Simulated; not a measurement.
**C3H11BN2: a spread of methods and bases**

How do the results and run time of C3H11BN2 respond when the settings are drawn wide?

The runs use an electronic-structure code, Gaussian basis; the settings change from run to run.

**1. The geometry**

The structure was relaxed beforehand with PBE0-D4 in a triple-zeta def2 set.

SMILES `CC(C)B(N)N`, 17 atoms, charge 0, spin multiplicity 1.

Atoms are counted from 1 here; the program's logs count them from 0.

Bond lengths: C1–C2 1.531 Å, C1–H7 1.095 Å, C1–H8 1.095 Å, C1–H9 1.093 Å, C2–C3 1.524 Å, C2–B4 1.593 Å, C2–H10 1.099 Å, C3–H11 1.093 Å, C3–H12 1.095 Å, C3–H13 1.096 Å, B4–N5 1.414 Å, B4–N6 1.416 Å, N5–H14 1.003 Å, N5–H15 1.004 Å, N6–H16 1.004 Å, N6–H17 1.003 Å. Angles: C2–C1–H7 111.4°, C2–C1–H8 110.8°, C2–C1–H9 112.0°, H7–C1–H8 107.4°, H7–C1–H9 107.8°, H8–C1–H9 107.3°, C1–C2–C3 110.2°, C1–C2–B4 110.2°, C1–C2–H10 107.4°, C3–C2–B4 114.2°, C3–C2–H10 107.6°, B4–C2–H10 107.1°, C2–C3–H11 112.0°, C2–C3–H12 111.4°, C2–C3–H13 111.2°, H11–C3–H12 107.7°, H11–C3–H13 107.7°, H12–C3–H13 106.5° and more.

**2. PBE0-DH/def2-mTZVPP**

Options: the search for lower states set to full.

in.yaml reads:

```yaml
crystal:
  periodic: [false, false, false]
  atoms:
    - {symbol: C, position_ang: [-0.456760, -1.676033, -0.010222]}
    - {symbol: C, position_ang: [0.308361, -0.432477, 0.451529]}
    - {symbol: C, position_ang: [1.734627, -0.462254, -0.084825]}
    - {symbol: B, position_ang: [-0.503559, 0.884852, 0.071845]}
    - {symbol: N, position_ang: [-0.099321, 1.691243, -1.016451]}
    - {symbol: N, position_ang: [-1.656770, 1.218448, 0.823293]}
    - {symbol: H, position_ang: [0.058611, -2.595142, 0.287955]}
    - {symbol: H, position_ang: [-0.550496, -1.691925, -1.100767]}
    - {symbol: H, position_ang: [-1.468003, -1.710573, 0.402495]}
    - {symbol: H, position_ang: [0.365442, -0.471223, 1.548544]}
    - {symbol: H, position_ang: [2.313995, 0.405226, 0.242149]}
    - {symbol: H, position_ang: [2.266362, -1.360468, 0.244562]}
    - {symbol: H, position_ang: [1.746014, -0.477712, -1.180642]}
    - {symbol: H, position_ang: [0.722236, 1.489358, -1.554962]}
    - {symbol: H, position_ang: [-0.585597, 2.515897, -1.319933]}
    - {symbol: H, position_ang: [-2.252613, 2.003406, 0.630191]}
    - {symbol: H, position_ang: [-1.961630, 0.668876, 1.605138]}
basis:
  gaussian: {orbitals: def2-mTZVPP}
hamiltonian: {xc: {name: PBE0-DH}}
scf: {lower_state_search: full}
```

Started as:

```console
> dft run in.yaml --threads 4 --pin off --events-out ev --progress --plain --max-ram 11315MiB
```

What it wrote:

```text
Functional definition: PBE0-DH
  name "PBE0-DH"
  cite "Brémond & Adamo, J. Chem. Phys. 135, 024106 (2011) doi:10.1063/1.3604569"
  cite "Perdew, Burke & Ernzerhof, Phys. Rev. Lett. 77, 3865 (1996) doi:10.1103/PhysRevLett.77.3865"
  parameter a = 1/2
  parameter c = 1/8
  exchange = (1 - a)*pbe_x + a*exact_x
  correlation = (1 - c)*pbe_c + c*(mp2_os + mp2_ss)
1660 factors; integrals over basis functions are off by at most 1.3e-3 eV
mean field evaluation 1: about -6929.1505 eV, gradient 7.1e1 eV
mean field evaluation 2: about -6929.1976 eV, gradient 7.1e1 eV
mean field evaluation 4: about -6939.4943 eV, gradient 3.3e0 eV
mean field evaluation 8: about -6939.5249 eV, gradient 2.7e-1 eV
mean field evaluation 16: about -6939.5251 eV, gradient 7.8e-5 eV
mean field -6939.52505475 eV, -255.0228419831 hartree, gradient 4.5e-6 eV, S^2 0.000000; 0 other end points of the search recorded, 0 dependent functions left out
6 core orbitals not correlated: weight in the atoms' cores, before any rotation towards them, 1.000 or more for the frozen orbitals, at most 0.000 for the correlated occupied ones
reference -6939.52507381 eV, -255.0228426834 hartree; 18, 18 occupied and 155, 155 virtual orbitals, 1660 factors
second order -30.81138294 eV of doubles, -0.00000000 eV of singles
Total energy: -6943.37649667 eV, -255.1643798631 hartree
```

It took 3.5 s on 4 threads of Arm Neoverse V2, shared host.

**3. B97M-V/STO-3G**

Set apart from the defaults: charge +1, multiplicity 2, relativity set to scalar.

Edit in.yaml of step 2 so:

```diff
@@ -21,4 +21,6 @@
 basis:
-  gaussian: {orbitals: def2-mTZVPP}
-hamiltonian: {xc: {name: PBE0-DH}}
-scf: {lower_state_search: full}
+  gaussian: {orbitals: STO-3G}
+total_charge: 1
+magnetization: {spin_polarized: true, initial_magnetization: 1}
+hamiltonian: {xc: {name: B97M-V}, pseudopotentials: {relativity: scalar}}
+output: {forces: true}
```

The command is unchanged.

What it wrote (excerpt; [...] marks lines left out):

```text
Functional definition: B97M-V
  name "B97M-V"
  cite "Mardirossian & Head-Gordon, J. Chem. Phys. 142, 074111 (2015) doi:10.1063/1.4907719"
  cite "Becke, J. Chem. Phys. 107, 8554 (1997) doi:10.1063/1.475007"
  cite "Vydrov & Van Voorhis, J. Chem. Phys. 133, 244103 (2010) doi:10.1063/1.3521275"
  # Of w^i u^j: cxij and so on, Table III.
[...]
  gx(w, u) = cx00 + cx01*u + cx02*u^2 + (cx10 + cx11*u)*w
  gss(w, u) = css00 + css02*u^2 + css10*w + (css32*w^3 + css42*w^4)*u^2
  gos(w, u) = cos00 + cos01*u + cos03*u^3 + cos10*w + cos32*w^3*u^2
[...]
      + integral(e_c_pw_mod_opposite_spin*gos(b97_w_opposite, b97_u_opposite)) + vv10(b, c)
570 factors; integrals over basis functions are off by at most 7.9e-5 eV
[...]
mean field -6859.35817502 eV, -252.0767634920 hartree, gradient 5.3e-6 eV, S^2 0.766433; 6 other end points of the search recorded, 0 dependent functions left out
[...]
Atom 7 at    -0.550496    -1.691925    -1.100767 Å, force     0.031146    -0.008134    -0.077548 eV/Å
Atom 8 at    -1.468003    -1.710573     0.402495 Å, force    -0.128143    -0.013957     0.109120 eV/Å
Atom 9 at     0.365442    -0.471223     1.548544 Å, force    -0.003905    -0.027249     0.189758 eV/Å
Atom 10 at     2.313995     0.405226     0.242149 Å, force     0.054084     0.090200     0.092004 eV/Å
Atom 11 at     2.266362    -1.360468     0.244562 Å, force    -0.120220    -0.009041     0.104974 eV/Å
Atom 12 at     1.746014    -0.477712    -1.180642 Å, force    -0.042045    -0.010592    -0.069470 eV/Å
Atom 13 at     0.722236     1.489358    -1.554962 Å, force     2.021289    -0.568445    -1.238556 eV/Å
Atom 14 at    -0.585597     2.515897    -1.319933 Å, force    -1.056890     2.043274    -0.897421 eV/Å
Atom 15 at    -2.252613     2.003406     0.630191 Å, force    -1.558632     1.958266    -0.285404 eV/Å
Atom 16 at    -1.961630     0.668876     1.605138 Å, force    -0.717541    -1.382932     1.895201 eV/Å
Dipole moment:    -0.770872     1.207292    -0.106757 e Å
```

Wall time 8.5 s (4 threads of Arm Neoverse V2, shared host).

Largest force 2.744 eV/Å, ⟨S²⟩ 0.766.

**4. B3LYP5/6-31G**

This run has the search for lower states set to full.

Edit in.yaml of step 3 so:

```diff
@@ -21,6 +21,5 @@
 basis:
-  gaussian: {orbitals: STO-3G}
-total_charge: 1
-magnetization: {spin_polarized: true, initial_magnetization: 1}
-hamiltonian: {xc: {name: B97M-V}, pseudopotentials: {relativity: scalar}}
+  gaussian: {orbitals: 6-31G}
+hamiltonian: {xc: {name: B3LYP5}}
+scf: {lower_state_search: full}
 output: {forces: true}
```

Same command.

What it wrote (excerpt; [...] marks lines left out):

```text
Functional definition: B3LYP5
  name "B3LYP5"
  cite "Stephens, Devlin, Chabalowski & Frisch, J. Phys. Chem. 98, 11623 (1994) doi:10.1021/j100096a001"
  cite "Becke, Phys. Rev. A 38, 3098 (1988) doi:10.1103/PhysRevA.38.3098"
  cite "Lee, Yang & Parr, Phys. Rev. B 37, 785 (1988) doi:10.1103/PhysRevB.37.785"
  cite "Vosko, Wilk & Nusair, Can. J. Phys. 58, 1200 (1980) doi:10.1139/p80-159"
[...]
1123 factors; integrals over basis functions are off by at most 1.8e-4 eV
[...]
mean field -6943.23578963 eV, -255.1592089746 hartree, gradient 1.3e-5 eV, S^2 0.000000; 0 other end points of the search recorded, 0 dependent functions left out
[...]
reference -6943.23601426 eV, -255.1592172297 hartree; 24, 24 occupied and 52, 52 virtual orbitals, 1123 factors
Total energy: -6943.23601426 eV, -255.1592172297 hartree
[...]
Atom 7 at    -0.550496    -1.691925    -1.100767 Å, force    -0.018701    -0.013857    -0.144839 eV/Å
Atom 8 at    -1.468003    -1.710573     0.402495 Å, force    -0.134356    -0.010882     0.054049 eV/Å
Atom 9 at     0.365442    -0.471223     1.548544 Å, force     0.011569     0.001286     0.187014 eV/Å
Atom 10 at     2.313995     0.405226     0.242149 Å, force     0.082534     0.108796     0.039065 eV/Å
Atom 11 at     2.266362    -1.360468     0.244562 Å, force     0.093246    -0.118089     0.042432 eV/Å
Atom 12 at     1.746014    -0.477712    -1.180642 Å, force     0.010221     0.006669    -0.150991 eV/Å
Atom 13 at     0.722236     1.489358    -1.554962 Å, force     0.214578    -0.075188    -0.127528 eV/Å
Atom 14 at    -0.585597     2.515897    -1.319933 Å, force    -0.167200     0.224276    -0.047264 eV/Å
Atom 15 at    -2.252613     2.003406     0.630191 Å, force    -0.132936     0.234003    -0.089949 eV/Å
Atom 16 at    -1.961630     0.668876     1.605138 Å, force    -0.050221    -0.174823     0.219919 eV/Å
Dipole moment:    -0.162741     0.240788    -0.048071 e Å
```

It took 1.4 s on 4 threads of Arm Neoverse V2, shared host.

Largest force 0.415 eV/Å, dipole 1.41 D.

**5. wB97M-V/def2-SVP**

Edit in.yaml of step 4 so:

```diff
@@ -21,5 +21,4 @@
 basis:
-  gaussian: {orbitals: 6-31G}
-hamiltonian: {xc: {name: B3LYP5}}
-scf: {lower_state_search: full}
+  gaussian: {orbitals: def2-SVP}
+hamiltonian: {xc: {name: wB97M-V}}
 output: {forces: true}
```

Launched as before.

What it wrote (excerpt; [...] marks lines left out):

```text
Functional definition: wB97M-V
  name "wB97M-V"
  cite "Mardirossian & Head-Gordon, J. Chem. Phys. 144, 214110 (2016) doi:10.1063/1.4952647"
  cite "Becke, J. Chem. Phys. 107, 8554 (1997) doi:10.1063/1.475007"
  cite "Vydrov & Van Voorhis, J. Chem. Phys. 133, 244103 (2010) doi:10.1063/1.3521275"
  # Of w^i u^j: cxij and so on, Table III.
[...]
  gx(w, u) = 1 - cx + cx01*u + cx10*w
  gss(w, u) = css00 + css04*u^4 + css10*w + css20*w^2 + css43*w^4*u^3
  gos(w, u) = cos00 + cos10*w + (cos20 + cos21*u)*w^2 + (cos60 + cos61*u)*w^6
[...]
      + integral(e_c_pw_mod_opposite_spin*gos(b97_w_opposite, b97_u_opposite)) + vv10(b, c)
1433 factors; integrals over basis functions are off by at most 1.6e-3 eV
416 factors; integrals over basis functions are off by at most 7.3e-6 eV
[...]
Atom 7 at    -0.550496    -1.691925    -1.100767 Å, force    -0.032306    -0.009860    -0.261079 eV/Å
Atom 8 at    -1.468003    -1.710573     0.402495 Å, force    -0.248261    -0.009232     0.089305 eV/Å
Atom 9 at     0.365442    -0.471223     1.548544 Å, force    -0.004915     0.022559     0.239046 eV/Å
Atom 10 at     2.313995     0.405226     0.242149 Å, force     0.150029     0.206043     0.065853 eV/Å
Atom 11 at     2.266362    -1.360468     0.244562 Å, force     0.144004    -0.200164     0.062654 eV/Å
Atom 12 at     1.746014    -0.477712    -1.180642 Å, force     0.007431     0.005519    -0.260970 eV/Å
Atom 13 at     0.722236     1.489358    -1.554962 Å, force     0.266449    -0.061422    -0.189021 eV/Å
Atom 14 at    -0.585597     2.515897    -1.319933 Å, force    -0.156482     0.263657    -0.090055 eV/Å
Atom 15 at    -2.252613     2.003406     0.630191 Å, force    -0.186567     0.252318    -0.065501 eV/Å
Atom 16 at    -1.961630     0.668876     1.605138 Å, force    -0.102512    -0.185585     0.267275 eV/Å
Dipole moment:    -0.164225     0.248566    -0.047395 e Å
```

It took 7.5 s on 4 threads of Arm Neoverse V2, shared host.

Largest force 0.341 eV/Å, dipole 1.45 D.

**6. r2SCANh/x2c-TZVPPall**

This run has coordinates scaled by 1.12, a grid of angular degree 47, D3(BJ) with three-body dispersion.

in.yaml reads:

```yaml
crystal:
  periodic: [false, false, false]
  atoms:
    - {symbol: C, position_ang: [-0.511571, -1.877157, -0.011448]}
    - {symbol: C, position_ang: [0.345364, -0.484374, 0.505712]}
    - {symbol: C, position_ang: [1.942782, -0.517724, -0.095004]}
    - {symbol: B, position_ang: [-0.563986, 0.991035, 0.080466]}
    - {symbol: N, position_ang: [-0.111240, 1.894192, -1.138425]}
    - {symbol: N, position_ang: [-1.855582, 1.364662, 0.922089]}
    - {symbol: H, position_ang: [0.065645, -2.906559, 0.322509]}
    - {symbol: H, position_ang: [-0.616555, -1.894956, -1.232859]}
    - {symbol: H, position_ang: [-1.644164, -1.915841, 0.450794]}
    - {symbol: H, position_ang: [0.409295, -0.527770, 1.734370]}
    - {symbol: H, position_ang: [2.591675, 0.453853, 0.271207]}
    - {symbol: H, position_ang: [2.538326, -1.523724, 0.273910]}
    - {symbol: H, position_ang: [1.955536, -0.535037, -1.322319]}
    - {symbol: H, position_ang: [0.808905, 1.668081, -1.741557]}
    - {symbol: H, position_ang: [-0.655868, 2.817804, -1.478325]}
    - {symbol: H, position_ang: [-2.522927, 2.243815, 0.705813]}
    - {symbol: H, position_ang: [-2.197026, 0.749141, 1.797755]}
basis:
  gaussian: {orbitals: x2c-TZVPPall, final_grid: {core_spheres: 20, valence_spheres: 16, degree: 47}}
hamiltonian: {xc: {name: r2SCANh}, dispersion: d3bjatm}
output: {forces: true}
```

The command is unchanged.

What it wrote (excerpt; [...] marks lines left out):

```text
Functional definition: r2SCANh
  name "r2SCANh"
  cite "Bursch, Neugebauer, Ehlert & Grimme, J. Chem. Phys. 156, 134105 (2022) doi:10.1063/5.0086040"
  cite "Furness, Kaplan, Ning, Perdew & Sun, J. Phys. Chem. Lett. 11, 8208 (2020) doi:10.1021/acs.jpclett.0c02405"
  cite "Furness, Kaplan, Ning, Perdew & Sun, J. Phys. Chem. Lett. 11, 9248 (2020) doi:10.1021/acs.jpclett.0c03077"
  parent r2scan
[...]
1669 factors; their error is unknown
[...]
mean field -6946.04301945 eV, -255.2623727678 hartree, gradient 3.5e-5 eV, S^2 0.000000; 0 other end points of the search recorded, 0 dependent functions left out
[...]
reference -6946.04303339 eV, -255.2623732801 hartree; 24, 24 occupied and 316, 316 virtual orbitals, 1669 factors
Total energy: -6946.14403752 eV, -255.2660851134 hartree
Relativity: scalar
[...]
Atom 7 at    -0.616555    -1.894956    -1.232859 Å, force     0.325975     0.140177     3.176236 eV/Å
Atom 8 at    -1.644164    -1.915841     0.450794 Å, force     2.978718     0.226407    -1.139620 eV/Å
Atom 9 at     0.409295    -0.527770     1.734370 Å, force    -0.125223     0.036285    -3.137085 eV/Å
Atom 10 at     2.591675     0.453853     0.271207 Å, force    -1.801213    -2.487777    -0.899543 eV/Å
Atom 11 at     2.538326    -1.523724     0.273910 Å, force    -1.645762     2.584891    -0.892212 eV/Å
Atom 12 at     1.955536    -0.535037    -1.322319 Å, force    -0.143085     0.059144     3.169275 eV/Å
Atom 13 at     0.808905     1.668081    -1.741557 Å, force    -3.279839     0.762657     2.197198 eV/Å
Atom 14 at    -0.655868     2.817804    -1.478325 Å, force     1.919398    -3.266922     1.228421 eV/Å
Atom 15 at    -2.522927     2.243815     0.705813 Å, force     2.379472    -3.109440     0.745924 eV/Å
Atom 16 at    -2.197026     0.749141     1.797755 Å, force     1.249466     2.165994    -3.144464 eV/Å
Dipole moment:    -0.129235     0.192718    -0.032933 e Å
```

Run time: 12 s. Hardware: 4 threads of Arm Neoverse V2, shared host; peak memory 1.2 GiB.

Largest force 4.021 eV/Å, dipole 1.13 D.

(Continued in part 2 of 2.)
